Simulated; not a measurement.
# CH₅BOS: a spread of methods and bases

Aim: run CH₅BOS under a spread of inputs, and see what each costs and gives.

Method: the settings change from run to run; program: unnamed code, Gaussian basis.

### 1 The relaxed structure

An earlier PBE0-D4 in a triple-zeta def2 set relaxation fixed the geometry.

SMILES `BSCO`, 9 atoms, charge 0, spin multiplicity 1.

Atoms are counted from 1 here; the program's logs count them from 0.

Bond lengths: B1–S2 1.754 Å, B1–H5 1.195 Å, B1–H6 1.192 Å, S2–C3 1.834 Å, C3–O4 1.389 Å, C3–H7 1.090 Å, C3–H8 1.094 Å, O4–H9 0.962 Å. Angles: S2–B1–H5 120.5°, S2–B1–H6 117.0°, H5–B1–H6 122.5°, B1–S2–C3 103.7°, S2–C3–O4 113.0°, S2–C3–H7 106.8°, S2–C3–H8 106.9°, O4–C3–H7 106.9°, O4–C3–H8 113.3°, H7–C3–H8 109.7°, C3–O4–H9 108.7°.

### 2 wPBEh/def2-SVPD

Options: a grid of angular degree 47, high accuracy.

Input file in.yaml:

```yaml
crystal:
  periodic: [false, false, false]
  atoms:
    - {symbol: B, position_ang: [-1.203708, 0.997271, 0.759328]}
    - {symbol: S, position_ang: [-0.457103, 0.833770, -0.819847]}
    - {symbol: C, position_ang: [0.470943, -0.744133, -0.700246]}
    - {symbol: O, position_ang: [1.839975, -0.559484, -0.556431]}
    - {symbol: H, position_ang: [-1.049978, 0.155302, 1.593677]}
    - {symbol: H, position_ang: [-1.859332, 1.974494, 0.948824]}
    - {symbol: H, position_ang: [0.319544, -1.270583, -1.642175]}
    - {symbol: H, position_ang: [0.022247, -1.314900, 0.118009]}
    - {symbol: H, position_ang: [2.006013, -0.118138, 0.281862]}
basis:
  gaussian: {orbitals: def2-SVPD, final_grid: {core_spheres: 20, valence_spheres: 16, degree: 47}}
hamiltonian: {xc: {name: wPBEh}}
accuracy: high
output: {forces: true}
```

Run with:

```sh
> dft run in.yaml --threads 2 --pin off --events-out ev --progress --plain --max-ram 4352MiB
```

What it wrote (excerpt; [...] marks lines left out):

```text
Functional definition: wPBEh
  name "wPBEh"
  cite "Heyd, Scuseria & Ernzerhof, J. Chem. Phys. 118, 8207 (2003) doi:10.1063/1.1564060"
  cite "Krukau, Vydrov, Izmaylov & Scuseria, J. Chem. Phys. 125, 224106 (2006) doi:10.1063/1.2404663"
  cite "Heyd & Scuseria, J. Chem. Phys. 120, 7274 (2004) doi:10.1063/1.1668634"
  cite "Ernzerhof & Perdew, J. Chem. Phys. 109, 3313 (1998) doi:10.1063/1.476928"
  cite "Perdew, Burke & Ernzerhof, Phys. Rev. Lett. 77, 3865 (1996) doi:10.1103/PhysRevLett.77.3865"
  parent pbe
[...]
2609 factors; integrals over basis functions are off by at most 4.0e-9 eV
154 factors; integrals over basis functions are off by at most 1.1e-9 eV
[...]
mean field -14663.93604881 eV, -538.8897102209 hartree, gradient 4.9e-8 eV, S^2 0.000000; 0 other end points of the search recorded, 0 dependent functions left out
[...]
reference -14663.93605382 eV, -538.8897104051 hartree; 20, 20 occupied and 110, 110 virtual orbitals, 2609 factors
Total energy: -14663.93605382 eV, -538.8897104051 hartree
Atom 0 at    -1.203708     0.997271     0.759328 Å, force    -0.035933     0.022844     0.048689 eV/Å
Atom 1 at    -0.457103     0.833770    -0.819847 Å, force     0.026880     0.126744    -0.225093 eV/Å
Atom 2 at     0.470943    -0.744133    -0.700246 Å, force     0.265115     0.114350    -0.035824 eV/Å
Atom 3 at     1.839975    -0.559484    -0.556431 Å, force    -0.141438    -0.005058     0.041670 eV/Å
Atom 4 at    -1.049978     0.155302     1.593677 Å, force     0.039055    -0.172527     0.154755 eV/Å
Atom 5 at    -1.859332     1.974494     0.948824 Å, force    -0.132640     0.204427     0.029464 eV/Å
Atom 6 at     0.319544    -1.270583    -1.642175 Å, force    -0.044380    -0.147766    -0.216398 eV/Å
Atom 7 at     0.022247    -1.314900     0.118009 Å, force    -0.071224    -0.164034     0.177998 eV/Å
Atom 8 at     2.006013    -0.118138     0.281862 Å, force     0.094564     0.021020     0.024739 eV/Å
Dipole moment:    -0.014993    -0.175144     0.204995 e Å
```

Run time: 9 s. Hardware: 2 threads of Arm Neoverse V1, shared host; peak memory 0.55 GiB.

Largest force 0.291 eV/Å, dipole 1.30 D.

### 3 revPBE/def2-SVPD

This run has charge +1, multiplicity 2, D3(BJ) with three-body dispersion.

in.yaml: that of step 2 with these lines changed.

```diff
@@ -13,5 +13,6 @@
 basis:
-  gaussian: {orbitals: def2-SVPD, final_grid: {core_spheres: 20, valence_spheres: 16, degree: 47}}
-hamiltonian: {xc: {name: wPBEh}}
-accuracy: high
+  gaussian: {orbitals: def2-SVPD}
+total_charge: 1
+magnetization: {spin_polarized: true, initial_magnetization: 1}
+hamiltonian: {xc: {name: revPBE}, dispersion: d3bjatm}
 output: {forces: true}
```

Launched as before.

What it wrote (excerpt; [...] marks lines left out):

```text
Functional definition: revPBE
  name "revPBE"
  cite "Zhang & Yang, Phys. Rev. Lett. 80, 890 (1998) doi:10.1103/PhysRevLett.80.890"
  cite "Perdew, Burke & Ernzerhof, Phys. Rev. Lett. 77, 3865 (1996) doi:10.1103/PhysRevLett.77.3865"
[...]
1103 factors; their error is unknown
[...]
mean field -14658.32486872 eV, -538.6835031560 hartree, gradient 1.9e-5 eV, S^2 0.753034; 5 other end points of the search recorded, 0 dependent functions left out
[...]
reference -14658.32494178 eV, -538.6835058409 hartree; 20, 19 occupied and 110, 111 virtual orbitals, 1103 factors
Total energy: -14658.76278345 eV, -538.6995962257 hartree
Atom 0 at    -1.203708     0.997271     0.759328 Å, force    -0.679113     0.420206     0.380603 eV/Å
Atom 1 at    -0.457103     0.833770    -0.819847 Å, force     0.785168     0.880156    -0.209919 eV/Å
Atom 2 at     0.470943    -0.744133    -0.700246 Å, force     0.517667    -1.535558    -1.035556 eV/Å
Atom 3 at     1.839975    -0.559484    -0.556431 Å, force    -0.809226     0.229119    -0.758744 eV/Å
Atom 4 at    -1.049978     0.155302     1.593677 Å, force     0.348047    -0.120074     0.439528 eV/Å
Atom 5 at    -1.859332     1.974494     0.948824 Å, force    -0.510232     0.239742     0.039990 eV/Å
Atom 6 at     0.319544    -1.270583    -1.642175 Å, force    -0.061267    -0.375345    -0.445464 eV/Å
Atom 7 at     0.022247    -1.314900     0.118009 Å, force    -0.128472    -0.201166     0.518542 eV/Å
Atom 8 at     2.006013    -0.118138     0.281862 Å, force     0.537427     0.462921     1.071020 eV/Å
Dipole moment:    -0.078890    -0.160952     0.348714 e Å
```

It took 7 s on 2 threads of Arm Neoverse V1, shared host.

Largest force 1.923 eV/Å, ⟨S²⟩ 0.753.

### 4 CCSD/ANO-RCC-VTZP

Set apart from the defaults: atoms shaken by 0.03 Å.

Input file in.yaml:

```yaml
crystal:
  periodic: [false, false, false]
  atoms:
    - {symbol: B, position_ang: [-1.219293, 0.997854, 0.703034]}
    - {symbol: S, position_ang: [-0.468851, 0.760153, -0.796067]}
    - {symbol: C, position_ang: [0.506572, -0.775571, -0.774246]}
    - {symbol: O, position_ang: [1.885718, -0.601014, -0.540827]}
    - {symbol: H, position_ang: [-1.020558, 0.136377, 1.626007]}
    - {symbol: H, position_ang: [-1.886350, 1.946574, 0.994882]}
    - {symbol: H, position_ang: [0.298675, -1.275373, -1.615177]}
    - {symbol: H, position_ang: [0.003535, -1.321843, 0.112320]}
    - {symbol: H, position_ang: [1.980029, -0.134674, 0.292915]}
basis:
  gaussian: {orbitals: ANO-RCC-VTZP}
hamiltonian: {xc: {name: HF}}
correlation: {method: ccsd}
```

The command is unchanged.

What it wrote (excerpt; [...] marks lines left out):

```text
Functional definition: HF
  name "HF"
  cite "Fock, Z. Phys. 61, 126 (1930) doi:10.1007/BF01340294"
  parent pbe
[...]
1148 factors; integrals over basis functions are off by at most 1.2e-3 eV
[...]
mean field -14668.94813306 eV, -539.0739009198 hartree, gradient 2.0e-6 eV, S^2 0.000000; 0 other end points of the search recorded, 0 dependent functions left out
8 core orbitals not correlated: weight in the atoms' cores, before any rotation towards them, 1.000 or more for the frozen orbitals, at most 0.000 for the correlated occupied ones
reference -14668.94813306 eV, -539.0739009198 hartree; 12, 12 occupied and 174, 174 virtual orbitals, 1148 factors
second order -18.99267502 eV of doubles, -0.00000000 eV of singles
cycle   1  -19.49113505 eV  change   -5.0e-1 eV  update   9.9e-2
[...]
cycle  10  -20.08509369 eV  change   -9.7e-6 eV  update   1.5e-5
Total energy: -14689.03322675 eV, -539.8120144987 hartree
Relativity: scalar
```

Run time: 30 s. Hardware: 2 threads of Arm Neoverse V1, shared host; peak memory 2.3 GiB.

T1 0.014.

### 5 revPBE/def2-TZVPP

Set apart from the defaults: charge -1, multiplicity 2, D4 dispersion.

Input file in.yaml:

```yaml
crystal:
  periodic: [false, false, false]
  atoms:
    - {symbol: B, position_ang: [-1.203708, 0.997271, 0.759328]}
    - {symbol: S, position_ang: [-0.457103, 0.833770, -0.819847]}
    - {symbol: C, position_ang: [0.470943, -0.744133, -0.700246]}
    - {symbol: O, position_ang: [1.839975, -0.559484, -0.556431]}
    - {symbol: H, position_ang: [-1.049978, 0.155302, 1.593677]}
    - {symbol: H, position_ang: [-1.859332, 1.974494, 0.948824]}
    - {symbol: H, position_ang: [0.319544, -1.270583, -1.642175]}
    - {symbol: H, position_ang: [0.022247, -1.314900, 0.118009]}
    - {symbol: H, position_ang: [2.006013, -0.118138, 0.281862]}
basis:
  gaussian: {orbitals: def2-TZVPP}
total_charge: -1
magnetization: {spin_polarized: true, initial_magnetization: 1}
hamiltonian: {xc: {name: revPBE}, dispersion: d4}
```

The command is unchanged.

What it wrote:

```text
Functional definition: revPBE
  name "revPBE"
  cite "Zhang & Yang, Phys. Rev. Lett. 80, 890 (1998) doi:10.1103/PhysRevLett.80.890"
  cite "Perdew, Burke & Ernzerhof, Phys. Rev. Lett. 77, 3865 (1996) doi:10.1103/PhysRevLett.77.3865"
  parameter kappa = 1.245
  parameter beta = 0.06672455060314922
  exchange = pbe_x(kappa = kappa, mu = beta*pi^2/3)
  correlation = pbe_c(beta = beta)
1079 factors; their error is unknown
mean field evaluation 1: about -14667.7547 eV, gradient 3.5e1 eV
mean field evaluation 2: about -14647.6782 eV, gradient 5.8e1 eV
mean field evaluation 4: about -14675.0328 eV, gradient 1.1e1 eV
mean field evaluation 8: about -14675.4947 eV, gradient 2.8e-1 eV
mean field evaluation 16: about -14675.4773 eV, gradient 6.0e-3 eV
mean field -14675.47730180 eV, -539.3138434453 hartree, gradient 1.1e-5 eV, S^2 0.753919; 2 other end points of the search recorded, 0 dependent functions left out
reference -14675.47735615 eV, -539.3138454427 hartree; 21, 20 occupied and 184, 185 virtual orbitals, 1079 factors
Total energy: -14676.10366867 eV, -539.3368620033 hartree
```

It took 6 s on 2 threads of Arm Neoverse V1, shared host.

⟨S²⟩ 0.754.

### 6 HSE06/6-31G

This run has coordinates scaled by 1.25, D4 dispersion, relativity set to none.

Input file in.yaml:

```yaml
crystal:
  periodic: [false, false, false]
  atoms:
    - {symbol: B, position_ang: [-1.504635, 1.246588, 0.949160]}
    - {symbol: S, position_ang: [-0.571379, 1.042213, -1.024809]}
    - {symbol: C, position_ang: [0.588679, -0.930166, -0.875307]}
    - {symbol: O, position_ang: [2.299969, -0.699355, -0.695539]}
    - {symbol: H, position_ang: [-1.312473, 0.194128, 1.992096]}
    - {symbol: H, position_ang: [-2.324165, 2.468118, 1.186030]}
    - {symbol: H, position_ang: [0.399430, -1.588229, -2.052719]}
    - {symbol: H, position_ang: [0.027809, -1.643625, 0.147511]}
    - {symbol: H, position_ang: [2.507516, -0.147673, 0.352327]}
basis:
  gaussian: {orbitals: 6-31G}
hamiltonian: {xc: {name: HSE06}, dispersion: d4, pseudopotentials: {relativity: none}}
```

Launched as before.

What it wrote (excerpt; [...] marks lines left out):

```text
Functional definition: HSE06
  name "HSE06"
  cite "Heyd, Scuseria & Ernzerhof, J. Chem. Phys. 118, 8207 (2003) doi:10.1063/1.1564060"
  cite "Krukau, Vydrov, Izmaylov & Scuseria, J. Chem. Phys. 125, 224106 (2006) doi:10.1063/1.2404663"
  cite "Heyd & Scuseria, J. Chem. Phys. 120, 7274 (2004) doi:10.1063/1.1668634"
  cite "Ernzerhof & Perdew, J. Chem. Phys. 109, 3313 (1998) doi:10.1063/1.476928"
  cite "Perdew, Burke & Ernzerhof, Phys. Rev. Lett. 77, 3865 (1996) doi:10.1103/PhysRevLett.77.3865"
  parent pbe
[...]
  # The whole range is PBE's own exchange, as in plane waves. The composition of these papers is wPBEh.
[...]
629 factors; integrals over basis functions are off by at most 3.0e-4 eV
100 factors; integrals over basis functions are off by at most 4.6e-7 eV
[...]
mean field -14659.13852604 eV, -538.7134045111 hartree, gradient 1.9e-5 eV, S^2 0.000000; 0 other end points of the search recorded, 0 dependent functions left out
reference -14659.13855558 eV, -538.7134055965 hartree; 20, 20 occupied and 30, 30 virtual orbitals, 629 factors
Total energy: -14659.27099992 eV, -538.7182728364 hartree
```

Wall time 1.1 s (2 threads of Arm Neoverse V1, shared host).

(Continued in part 2 of 2.)
